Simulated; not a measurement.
# CH6AsGaO: single points with varied inputs

Aim: run CH6AsGaO under a spread of inputs, and see what each costs and gives.

Method: the settings change from run to run; program: unnamed code, Gaussian basis.

1 further run of the same task is left out (it didn't finish).

### Step 1. The molecule

An earlier PBE0-D4 in a triple-zeta def2 set relaxation fixed the geometry.

10 atoms, charge 0, spin multiplicity 1.

Atoms are counted from 1 here; the program's logs count them from 0.

Bond lengths: Ga1–C2 1.984 Å, Ga1–H5 1.569 Å, Ga1–H6 1.569 Å, C2–O3 1.437 Å, C2–H7 1.095 Å, C2–H8 1.095 Å, O3–As4 1.809 Å, As4–H9 1.535 Å, As4–H10 1.525 Å. Angles: C2–Ga1–H5 118.8°, C2–Ga1–H6 119.0°, H5–Ga1–H6 121.7°, Ga1–C2–O3 90.4°, Ga1–C2–H7 115.9°, Ga1–C2–H8 117.1°, O3–C2–H7 111.5°, O3–C2–H8 111.6°, H7–C2–H8 109.1°, C2–O3–As4 116.3°, O3–As4–H9 97.1°, O3–As4–H10 93.7°, H9–As4–H10 91.3°.

### Step 2. PBEsol/def2-TZVP

This run has charge -1, multiplicity 2, density fitting with cc-pVTZ-jkfit.

File in.yaml:

```yaml
crystal:
  periodic: [false, false, false]
  atoms:
    - {symbol: Ga, position_ang: [0.278994, 1.916731, -0.525220]}
    - {symbol: C, position_ang: [-0.281348, 0.049032, -0.893317]}
    - {symbol: O, position_ang: [0.260111, -0.372562, 0.369764]}
    - {symbol: As, position_ang: [0.123880, -2.135300, 0.753057]}
    - {symbol: H, position_ang: [1.749681, 2.345418, -0.864007]}
    - {symbol: H, position_ang: [-0.693022, 2.861242, 0.265677]}
    - {symbol: H, position_ang: [-1.361270, -0.125856, -0.944752]}
    - {symbol: H, position_ang: [0.204736, -0.462442, -1.730067]}
    - {symbol: H, position_ang: [-1.202922, -2.059715, 1.521248]}
    - {symbol: H, position_ang: [0.921160, -2.016557, 2.047616]}
basis:
  gaussian: {orbitals: def2-TZVP, fitting: {mean_field: cc-pVTZ-jkfit}}
total_charge: -1
magnetization: {spin_polarized: true, initial_magnetization: 1}
hamiltonian: {xc: {name: PBEsol}}
```

Run with:

```console
> dft run in.yaml --threads 2 --pin off --events-out ev --progress --plain --max-ram 4352MiB
```

Standard output:

```text
Functional definition: PBEsol
  name "PBEsol"
  cite "Perdew et al., Phys. Rev. Lett. 100, 136406 (2008) doi:10.1103/PhysRevLett.100.136406"
  cite "Perdew, Burke & Ernzerhof, Phys. Rev. Lett. 77, 3865 (1996) doi:10.1103/PhysRevLett.77.3865"
  parent pbesol
  exchange = pbesol_x
  correlation = pbesol_c
752 factors; integrals over basis functions are off by at most 6.8e-1 eV
mean field evaluation 1: about -116281.7939 eV, gradient 4.1e1 eV
mean field evaluation 2: about -116268.0947 eV, gradient 6.9e1 eV
mean field evaluation 4: about -116286.7568 eV, gradient 7.5e0 eV
mean field evaluation 8: about -116287.0562 eV, gradient 2.9e-1 eV
mean field evaluation 16: about -116287.0578 eV, gradient 2.4e-4 eV
mean field -116287.05783360 eV, -4273.4705531860 hartree, gradient 6.2e-5 eV, S^2 0.753202; 1 other end points of the search recorded, 0 dependent functions left out
reference -116287.05788111 eV, -4273.4705549321 hartree; 43, 42 occupied and 151, 152 virtual orbitals, 752 factors
Total energy: -116287.05788111 eV, -4273.4705549321 hartree
```

Wall time 6.5 s (2 threads of Arm Neoverse V2, shared host).

⟨S²⟩ 0.753.

### Step 3. B97M-V/cc-pVTZ-DK

Options: charge -1, multiplicity 2, coordinates scaled by 1.12, density fitting with cc-pVTZ-jkfit, the search for lower states set to off.

File in.yaml:

```yaml
crystal:
  periodic: [false, false, false]
  atoms:
    - {symbol: Ga, position_ang: [0.312473, 2.146739, -0.588246]}
    - {symbol: C, position_ang: [-0.315110, 0.054915, -1.000515]}
    - {symbol: O, position_ang: [0.291325, -0.417270, 0.414136]}
    - {symbol: As, position_ang: [0.138746, -2.391536, 0.843424]}
    - {symbol: H, position_ang: [1.959642, 2.626868, -0.967687]}
    - {symbol: H, position_ang: [-0.776184, 3.204591, 0.297558]}
    - {symbol: H, position_ang: [-1.524622, -0.140959, -1.058122]}
    - {symbol: H, position_ang: [0.229304, -0.517935, -1.937675]}
    - {symbol: H, position_ang: [-1.347273, -2.306881, 1.703798]}
    - {symbol: H, position_ang: [1.031699, -2.258544, 2.293330]}
basis:
  gaussian: {orbitals: cc-pVTZ-DK, fitting: {mean_field: cc-pVTZ-jkfit}}
total_charge: -1
magnetization: {spin_polarized: true, initial_magnetization: 1}
hamiltonian: {xc: {name: B97M-V}}
scf: {lower_state_search: off}
```

Launched as before.

Standard output (excerpt; [...] marks lines left out):

```text
Functional definition: B97M-V
  name "B97M-V"
  cite "Mardirossian & Head-Gordon, J. Chem. Phys. 142, 074111 (2015) doi:10.1063/1.4907719"
  cite "Becke, J. Chem. Phys. 107, 8554 (1997) doi:10.1063/1.475007"
  cite "Vydrov & Van Voorhis, J. Chem. Phys. 133, 244103 (2010) doi:10.1063/1.3521275"
  # Of w^i u^j: cxij and so on, Table III.
[...]
  gx(w, u) = cx00 + cx01*u + cx02*u^2 + (cx10 + cx11*u)*w
  gss(w, u) = css00 + css02*u^2 + css10*w + (css32*w^3 + css42*w^4)*u^2
  gos(w, u) = cos00 + cos01*u + cos03*u^3 + cos10*w + cos32*w^3*u^2
[...]
      + integral(e_c_pw_mod_opposite_spin*gos(b97_w_opposite, b97_u_opposite)) + vv10(b, c)
[...]
752 factors; integrals over basis functions are off by at most 7.6e-1 eV
[...]
mean field -117569.37356834 eV, -4320.5947872530 hartree, gradient 6.9e-6 eV, S^2 0.754571; 0 other end points of the search recorded, 0 dependent functions left out
reference -117569.37364507 eV, -4320.5947900726 hartree; 43, 42 occupied and 187, 188 virtual orbitals, 752 factors
Total energy: -117569.37364507 eV, -4320.5947900726 hartree
Relativity: scalar
Checks for a lower state left out: stability, starts, cluster_reference, orbital_swaps, neighbouring_geometries, increment
```

Run time: 17 s. Hardware: 2 threads of Arm Neoverse V2, shared host.

⟨S²⟩ 0.755.

### Step 4. B2GP-PLYP/cc-pVTZ

This run has charge +1, multiplicity 2, relativity set to none.

File in.yaml:

```yaml
crystal:
  periodic: [false, false, false]
  atoms:
    - {symbol: Ga, position_ang: [0.278994, 1.916731, -0.525220]}
    - {symbol: C, position_ang: [-0.281348, 0.049032, -0.893317]}
    - {symbol: O, position_ang: [0.260111, -0.372562, 0.369764]}
    - {symbol: As, position_ang: [0.123880, -2.135300, 0.753057]}
    - {symbol: H, position_ang: [1.749681, 2.345418, -0.864007]}
    - {symbol: H, position_ang: [-0.693022, 2.861242, 0.265677]}
    - {symbol: H, position_ang: [-1.361270, -0.125856, -0.944752]}
    - {symbol: H, position_ang: [0.204736, -0.462442, -1.730067]}
    - {symbol: H, position_ang: [-1.202922, -2.059715, 1.521248]}
    - {symbol: H, position_ang: [0.921160, -2.016557, 2.047616]}
basis:
  gaussian: {orbitals: cc-pVTZ}
total_charge: 1
magnetization: {spin_polarized: true, initial_magnetization: 1}
hamiltonian: {xc: {name: B2GP-PLYP}, pseudopotentials: {relativity: none}}
output: {forces: true}
```

The command is unchanged.

Standard output (excerpt; [...] marks lines left out):

```text
Functional definition: B2GP-PLYP
  name "B2GP-PLYP"
  cite "Karton, Tarnopolsky, Lamère, Schatz & Martin, J. Phys. Chem. A 112, 12868 (2008) doi:10.1021/jp801805p"
  cite "Becke, Phys. Rev. A 38, 3098 (1988) doi:10.1103/PhysRevA.38.3098"
  cite "Lee, Yang & Parr, Phys. Rev. B 37, 785 (1988) doi:10.1103/PhysRevB.37.785"
[...]
1374 factors; integrals over basis functions are off by at most 1.2e-3 eV
[...]
mean field -116353.29935158 eV, -4275.9048840717 hartree, gradient 2.7e-6 eV, S^2 0.763682; 4 other end points of the search recorded, 0 dependent functions left out
20 core orbitals not correlated: weight in the atoms' cores, before any rotation towards them, 1.000 or more for the frozen orbitals, at most 0.000 for the correlated occupied ones
reference -116353.29949609 eV, -4275.9048893824 hartree; 22, 21 occupied and 188, 189 virtual orbitals, 1374 factors
[...]
Atom 0 at     0.278994     1.916731    -0.525220 Å, force     0.805010     2.569536     0.542107 eV/Å
Atom 1 at    -0.281348     0.049032    -0.893317 Å, force    -0.496473    -2.348725     1.731057 eV/Å
Atom 2 at     0.260111    -0.372562     0.369764 Å, force    -0.560364     0.665984    -3.568357 eV/Å
Atom 3 at     0.123880    -2.135300     0.753057 Å, force    -0.333308    -0.746915     2.143754 eV/Å
Atom 4 at     1.749681     2.345418    -0.864007 Å, force    -0.271159    -0.459354    -0.180412 eV/Å
Atom 5 at    -0.693022     2.861242     0.265677 Å, force    -0.108316    -0.478570    -0.255880 eV/Å
Atom 6 at    -1.361270    -0.125856    -0.944752 Å, force     0.190615     0.309691     0.217167 eV/Å
Atom 7 at     0.204736    -0.462442    -1.730067 Å, force     0.635011     0.930759     0.032244 eV/Å
Atom 8 at    -1.202922    -2.059715     1.521248 Å, force     0.205530    -0.253591    -0.330008 eV/Å
Atom 9 at     0.921160    -2.016557     2.047616 Å, force    -0.066545    -0.188814    -0.331670 eV/Å
Dipole moment:    -0.222806    -0.406044    -0.197642 e Å
```

Run time: 1.8 min. Hardware: 2 threads of Arm Neoverse V2, shared host; peak memory 1.2 GiB.

Largest force 3.673 eV/Å, ⟨S²⟩ 0.764.

### Step 5. wB97M-V/def2-TZVPD

Set apart from the defaults: atoms shaken by 0.03 Å.

File in.yaml:

```yaml
crystal:
  periodic: [false, false, false]
  atoms:
    - {symbol: Ga, position_ang: [0.328382, 1.917563, -0.532081]}
    - {symbol: C, position_ang: [-0.328863, 0.053543, -0.870568]}
    - {symbol: O, position_ang: [0.337089, -0.427801, 0.341719]}
    - {symbol: As, position_ang: [0.123797, -2.152682, 0.748370]}
    - {symbol: H, position_ang: [1.718067, 2.349699, -0.857686]}
    - {symbol: H, position_ang: [-0.711862, 2.870143, 0.280734]}
    - {symbol: H, position_ang: [-1.413543, -0.168931, -0.915357]}
    - {symbol: H, position_ang: [0.212669, -0.468872, -1.730534]}
    - {symbol: H, position_ang: [-1.210253, -2.044462, 1.532257]}
    - {symbol: H, position_ang: [0.949837, -2.041203, 2.004386]}
basis:
  gaussian: {orbitals: def2-TZVPD}
hamiltonian: {xc: {name: wB97M-V}}
output: {forces: true}
```

Launched as before.

Standard output (excerpt; [...] marks lines left out):

```text
Functional definition: wB97M-V
  name "wB97M-V"
  cite "Mardirossian & Head-Gordon, J. Chem. Phys. 144, 214110 (2016) doi:10.1063/1.4952647"
  cite "Becke, J. Chem. Phys. 107, 8554 (1997) doi:10.1063/1.475007"
  cite "Vydrov & Van Voorhis, J. Chem. Phys. 133, 244103 (2010) doi:10.1063/1.3521275"
  # Of w^i u^j: cxij and so on, Table III.
[...]
  gx(w, u) = 1 - cx + cx01*u + cx10*w
  gss(w, u) = css00 + css04*u^4 + css10*w + css20*w^2 + css43*w^4*u^3
  gos(w, u) = cos00 + cos10*w + (cos20 + cos21*u)*w^2 + (cos60 + cos61*u)*w^6
[...]
      + integral(e_c_pw_mod_opposite_spin*gos(b97_w_opposite, b97_u_opposite)) + vv10(b, c)
1489 factors; their error is unknown
478 factors; integrals over basis functions are off by at most 1.2e-5 eV
[...]
Atom 0 at     0.328382     1.917563    -0.532081 Å, force    -1.951695    -0.147353     0.702309 eV/Å
Atom 1 at    -0.328863     0.053543    -0.870568 Å, force     1.336298    -0.791061    -1.017204 eV/Å
Atom 2 at     0.337089    -0.427801     0.341719 Å, force    -0.529528     0.732760    -0.053392 eV/Å
Atom 3 at     0.123797    -2.152682     0.748370 Å, force    -0.394148    -0.465551    -0.016110 eV/Å
Atom 4 at     1.718067     2.349699    -0.857686 Å, force     1.033791     0.240308    -0.283144 eV/Å
Atom 5 at    -0.711862     2.870143     0.280734 Å, force     0.556416    -0.402520    -0.369079 eV/Å
Atom 6 at    -1.413543    -0.168931    -0.915357 Å, force     0.560622     0.118940     0.220143 eV/Å
Atom 7 at     0.212669    -0.468872    -1.730534 Å, force    -1.006883     0.684266     0.745610 eV/Å
Atom 8 at    -1.210253    -2.044462     1.532257 Å, force     0.324368     0.049383    -0.139225 eV/Å
Atom 9 at     0.949837    -2.041203     2.004386 Å, force     0.070758    -0.019173     0.210091 eV/Å
Dipole moment:    -0.065627    -0.179707    -0.129788 e Å
```

It took 34 s on 2 threads of Arm Neoverse V2, shared host; peak memory 1.1 GiB.

Largest force 2.079 eV/Å, dipole 1.11 D.

(Part 1 of 2 ends here.)
